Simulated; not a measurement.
# AlGa3N4: a line through a two-coordinate scan

How does the energy of AlGa₃N₄ (P-43m, No. 215; 8 atoms in the cell) vary with volume per atom, at length along [111] over the lengths across it = 0.886?

Computed with an electronic-structure code (DFT PBE, scalar-relativistic, plane waves, PAW, unless a step's input says otherwise).

16 further runs of the same task are left out: 16 set aside as unsound or not needed. Runs told in other sessions of the task aren't counted.

## 1. The system as given

It takes space group P-43m (No. 215, cubic). Conventional cell: a = 4.511 Å, b = 4.511 Å, c = 4.511 Å, α = 90.00°, β = 90.00°, γ = 90.00°. Around Al (site symmetry -43m) lie 4 N at 1.91 Å. Ga (site symmetry -42m) has 4 N at 1.97 Å in its first shell of neighbours. N (site symmetry 3m) has 1 Al at 1.91 Å and 3 Ga at 1.97 Å in its first shell of neighbours.

Structure file:

```
Al Ga N
1.0
     4.51144    0.00000    0.00000
     0.00000    4.51144    0.00000
     0.00000    0.00000    4.51144
Al Ga N
1 3 4
Direct
  0.00000 0.00000 0.00000
  0.50000 0.50000 0.00000
  0.50000 0.00000 0.50000
  0.00000 0.50000 0.50000
  0.75578 0.75578 0.24422
  0.75578 0.24422 0.75578
  0.24422 0.75578 0.75578
  0.24422 0.24422 0.24422
```

It goes back to an entry of the Materials Project, which need not be the stable form.

It is the result of an earlier relaxation at this level (volume 11.48 Å³/atom; gap on the mesh: 2.15 eV).

## 2. The scan

The energy is mapped over volume and the cell's shape.

- volume per atom: 7 values from 9.64 to 13.31 Å³
- length along [111] over the lengths across it, relative to the cubic cell: 7 values from 0.834 to 1.200

Nothing else is relaxed (fractional coordinates fixed). Energies count from the relaxed crystal. Points are written as (first, second).

## 3. Grid point (9.64 Å³, 0.886)

input.yaml reads:

```yaml
crystal:
  lattice:
    - [4.2635536586, -0.168875553, -0.168875553]
    - [-0.168875553, 4.2635536586, -0.168875553]
    - [-0.168875553, -0.168875553, 4.2635536586]
  atoms:
    - { symbol: Al, position: [0.0, 0.0, 0.0] }
    - { symbol: Ga, position: [0.5, 0.5, 0.0] }
    - { symbol: Ga, position: [0.5, 0.0, 0.5] }
    - { symbol: Ga, position: [0.0, 0.5, 0.5] }
    - { symbol: "N", position: [0.755779768, 0.755779768, 0.244220232] }
    - { symbol: "N", position: [0.755779768, 0.244220232, 0.755779768] }
    - { symbol: "N", position: [0.244220232, 0.755779768, 0.755779768] }
    - { symbol: "N", position: [0.244220232, 0.244220232, 0.244220232] }
basis:
  ecutwfc: 520.0
kpoints:
  mp_grid: { grid: [8, 8, 8] }
hamiltonian:
  xc: pbe
  pseudopotentials: { kind: paw, paw: { folder: soft_1 } }
scf:
  occupations: { method: gaussian, width: 0.05 }
output:
  forces: true
  stress: true
  eigenvalues: true
```

Launch:

```console
$ dft run input.yaml --threads 2 --pin off --max-ram 4096MiB --backend cpu --events-out ev --progress --plain --runs-dir out
```

The log of the run (excerpt; [...] marks lines left out):

```text
Warning: RAYON_NUM_THREADS=2 ignored (pool sized by the plan → 2); use --threads N
[...]
Pseudopotentials: kind: paw
Pseudopotential: Al, paw, valence charge 3, recommended cutoff 420 eV (normal), <dir>
Pseudopotential: Ga, paw, valence charge 13, recommended cutoff 420 eV (normal), <dir>
Pseudopotential: N, paw, valence charge 5, recommended cutoff 420 eV (normal), <dir>
Functional definition: PBE
[...]
Crystal: 8 atoms, lattice volume = 77.128 Å³
Basis set: ecut = 520 eV, 2079 PW (Γ), exchange–correlation on 64×64×64 points (8 copies of the dense FFT grid, shifted against one another)
Bands: 39, of which v1, the nominal top of the filled ones, is band 31 counted from 1 (30 counted from 0)
Symmetry: 6 space group operations
Space group: R3m (ITA 160), of the structure as read, at distance tolerance 4.3e-5 Å
k-points: 65 of 512 (time reversal used)
[...]
SCF iter   1: F=—  HF=-13429.305745 eV  |F-HF|=—  |Δ(HF+E_count)|=         —  Δρ=1.47e-1  dr2=1.55e1  ethr=3.10e-3  ⟨swp⟩=6.5  Hψ=9845  notcnv=0
[...]
SCF iter   9: F=-13424.605551 eV  HF=-13424.605551 eV  |F-HF|=6.72e-8  |Δ(HF+E_count)|=   7.19e-7  Δρ=1.28e-5  dr2=9.73e-8  ethr=1.61e-10  ⟨swp⟩=9.6  Hψ=13088  notcnv=0
[...]
SCF converged after 9 iterations
Free energy (F): -13424.605551 eV
[...]
E sigma→0 (E₀):  -13424.605551 eV
Fermi energy:    12.872878 eV
[...]
--- Forces (eV/Å), atoms counted from 1 ---
  atom   1  Al    -2.08573008    -2.08573008    -2.08573008
  atom   2  Ga    -2.16593770    -2.16593770    -2.01097749
  atom   3  Ga    -2.16593770    -2.01097749    -2.16593770
  atom   4  Ga    -2.01097749    -2.16593770    -2.16593770
  atom   5  N      2.15923767     2.15923767     1.92232131
  atom   6  N      2.15923767     1.92232131     2.15923767
  atom   7  N      1.92232131     2.15923767     2.15923767
  atom   8  N      2.18764281     2.18764281     2.18764281
[...]
--- Stress (GPa, compression-positive) ---
       50.916861      28.203843      28.203843
       28.203843      50.916861      28.203843
       28.203843      28.203843      50.916861
  P = ⅓ Tr σ = 50.9169 GPa (509.169 kbar)
--- Band table (eV; the first three rows and the last of 65) ---
[...]
```

It took 27 s on 2 threads of Arm Neoverse N1, shared host; peak memory 0.45 GiB.

On the map this point reads 419 meV/atom.

## 4. Grid point (10.25 Å³, 0.886)

Edit input.yaml of step 3 so:

```diff
@@ -2,5 +2,5 @@
   lattice:
-    - [4.2635536586, -0.168875553, -0.168875553]
-    - [-0.168875553, 4.2635536586, -0.168875553]
-    - [-0.168875553, -0.168875553, 4.2635536586]
+    - [4.3519245564, -0.1723758453, -0.1723758453]
+    - [-0.1723758453, 4.3519245564, -0.1723758453]
+    - [-0.1723758453, -0.1723758453, 4.3519245564]
   atoms:
```

Launch:

```console
$ dft run input.yaml --threads 2 --pin off --max-ram 4096MiB --backend cpu --events-out ev --progress --plain --runs-dir out
```

The log of the run (excerpt; [...] marks lines left out):

```text
[...]
SCF converged after 9 iterations
Free energy (F): -13425.839923 eV
[...]
E sigma→0 (E₀):  -13425.839923 eV
Fermi energy:    11.682921 eV
[...]
--- Forces (eV/Å), atoms counted from 1 ---
  atom   1  Al    -1.68732902    -1.68732902    -1.68732902
  atom   2  Ga    -1.73443247    -1.73443247    -1.59091589
  atom   3  Ga    -1.73443247    -1.59091589    -1.73443247
  atom   4  Ga    -1.59091589    -1.73443247    -1.73443247
  atom   5  N      1.71605950     1.71605950     1.52777657
  atom   6  N      1.71605950     1.52777657     1.71605950
  atom   7  N      1.52777657     1.71605950     1.71605950
  atom   8  N      1.78706915     1.78706915     1.78706915
[...]
--- Stress (GPa, compression-positive) ---
       30.820634      23.589887      23.589887
       23.589887      30.820634      23.589887
       23.589887      23.589887      30.820634
  P = ⅓ Tr σ = 30.8206 GPa (308.206 kbar)
--- Band table (eV; the first three rows and the last of 65) ---
[...]
```

Run time: 31 s. Hardware: 2 threads of Arm Neoverse N1, shared host; peak memory 0.48 GiB.

Energy on the map's scale: 264 meV/atom.

## 5. Grid point (10.87 Å³, 0.886)

Edit input.yaml of step 4 so:

```diff
@@ -2,5 +2,5 @@
   lattice:
-    - [4.3519245564, -0.1723758453, -0.1723758453]
-    - [-0.1723758453, 4.3519245564, -0.1723758453]
-    - [-0.1723758453, -0.1723758453, 4.3519245564]
+    - [4.4369813755, -0.17574487, -0.17574487]
+    - [-0.17574487, 4.4369813755, -0.17574487]
+    - [-0.17574487, -0.17574487, 4.4369813755]
   atoms:
```

Launch:

```console
$ dft run input.yaml --threads 2 --pin off --max-ram 4096MiB --backend cpu --events-out ev --progress --plain --runs-dir out
```

The log of the run (excerpt; [...] marks lines left out):

```text
Warning: RAYON_NUM_THREADS=2 ignored (pool sized by the plan → 2); use --threads N
[...]
[... 5 set-up lines as earlier in the session ...]
[...]
Crystal: 8 atoms, lattice volume = 86.928 Å³
Basis set: ecut = 520 eV, 2343 PW (Γ), exchange–correlation on 72×72×72 points (8 copies of the dense FFT grid, shifted against one another)
Bands: 39, of which v1, the nominal top of the filled ones, is band 31 counted from 1 (30 counted from 0)
[... 1 set-up line as earlier in the session ...]
Space group: R3m (ITA 160), of the structure as read, at distance tolerance 4.4e-5 Å
k-points: 65 of 512 (time reversal used)
[...]
SCF iter   9: F=-13426.540023 eV  HF=-13426.540023 eV  |F-HF|=6.27e-8  |Δ(HF+E_count)|=   9.76e-7  Δρ=1.20e-5  dr2=9.66e-8  ethr=1.61e-10  ⟨swp⟩=8.9  Hψ=13114  notcnv=0
[...]
SCF converged after 9 iterations
Free energy (F): -13426.540023 eV
[...]
E sigma→0 (E₀):  -13426.540023 eV
Fermi energy:    10.615436 eV
[...]
--- Forces (eV/Å), atoms counted from 1 ---
  atom   1  Al    -1.35234592    -1.35234592    -1.35234592
  atom   2  Ga    -1.37636836    -1.37636836    -1.24269045
  atom   3  Ga    -1.37636836    -1.24269045    -1.37636836
  atom   4  Ga    -1.24269045    -1.37636836    -1.37636836
  atom   5  N      1.35480283     1.35480283     1.19379871
  atom   6  N      1.35480283     1.19379871     1.35480283
  atom   7  N      1.19379871     1.35480283     1.35480283
  atom   8  N      1.44418061     1.44418061     1.44418061
[...]
--- Stress (GPa, compression-positive) ---
       15.632111      19.832410      19.832410
       19.832410      15.632111      19.832410
       19.832410      19.832410      15.632111
  P = ⅓ Tr σ = 15.6321 GPa (156.321 kbar)
--- Band table (eV; the first three rows and the last of 65) ---
[...]
```

It took 33 s on 2 threads of Arm Neoverse N1, shared host; peak memory 0.48 GiB.

That is 177 meV/atom from the zero.

## 6. Grid point (11.48 Å³, 0.886)

Edit input.yaml of step 5 so:

```diff
@@ -2,5 +2,5 @@
   lattice:
-    - [4.4369813755, -0.17574487, -0.17574487]
-    - [-0.17574487, 4.4369813755, -0.17574487]
-    - [-0.17574487, -0.17574487, 4.4369813755]
+    - [4.5187291785, -0.1789828274, -0.1789828274]
+    - [-0.1789828274, 4.5187291785, -0.1789828274]
+    - [-0.1789828274, -0.1789828274, 4.5187291785]
   atoms:
```

Launch:

```console
$ dft run input.yaml --threads 2 --pin off --max-ram 4096MiB --backend cpu --events-out ev --progress --plain --runs-dir out
```

The log of the run (excerpt; [...] marks lines left out):

```text
Warning: RAYON_NUM_THREADS=2 ignored (pool sized by the plan → 2); use --threads N
[...]
[... 5 set-up lines as earlier in the session ...]
[...]
Crystal: 8 atoms, lattice volume = 91.822 Å³
Basis set: ecut = 520 eV, 2487 PW (Γ), exchange–correlation on 72×72×72 points (8 copies of the dense FFT grid, shifted against one another)
Bands: 39, of which v1, the nominal top of the filled ones, is band 31 counted from 1 (30 counted from 0)
[... 1 set-up line as earlier in the session ...]
Space group: R3m (ITA 160), of the structure as read, at distance tolerance 4.5e-5 Å
k-points: 65 of 512 (time reversal used)
[...]
SCF iter   9: F=-13426.834143 eV  HF=-13426.834143 eV  |F-HF|=2.13e-8  |Δ(HF+E_count)|=   1.02e-6  Δρ=1.09e-5  dr2=9.53e-8  ethr=1.61e-10  ⟨swp⟩=8.8  Hψ=13100  notcnv=0
[...]
SCF converged after 9 iterations
Free energy (F): -13426.834143 eV
[...]
E sigma→0 (E₀):  -13426.834143 eV
Fermi energy:    9.656920 eV
[...]
--- Forces (eV/Å), atoms counted from 1 ---
  atom   1  Al    -1.07038826    -1.07038826    -1.07038826
  atom   2  Ga    -1.07910954    -1.07910954    -0.95386208
  atom   3  Ga    -1.07910954    -0.95386208    -1.07910954
  atom   4  Ga    -0.95386208    -1.07910954    -1.07910954
  atom   5  N      1.05990418     1.05990418     0.91161679
  atom   6  N      1.05990418     0.91161679     1.05990418
  atom   7  N      0.91161679     1.05990418     1.05990418
  atom   8  N      1.15087248     1.15087248     1.15087248
[...]
--- Stress (GPa, compression-positive) ---
        4.155081      16.757319      16.757319
       16.757319       4.155081      16.757319
       16.757319      16.757319       4.155081
  P = ⅓ Tr σ = 4.1551 GPa (41.551 kbar)
--- Band table (eV; the first three rows and the last of 65) ---
[...]
```

Run time: 34 s. Hardware: 2 threads of Arm Neoverse N1, shared host; peak memory 0.49 GiB.

On the map this point reads 140 meV/atom.

[end of part 1 of 2]
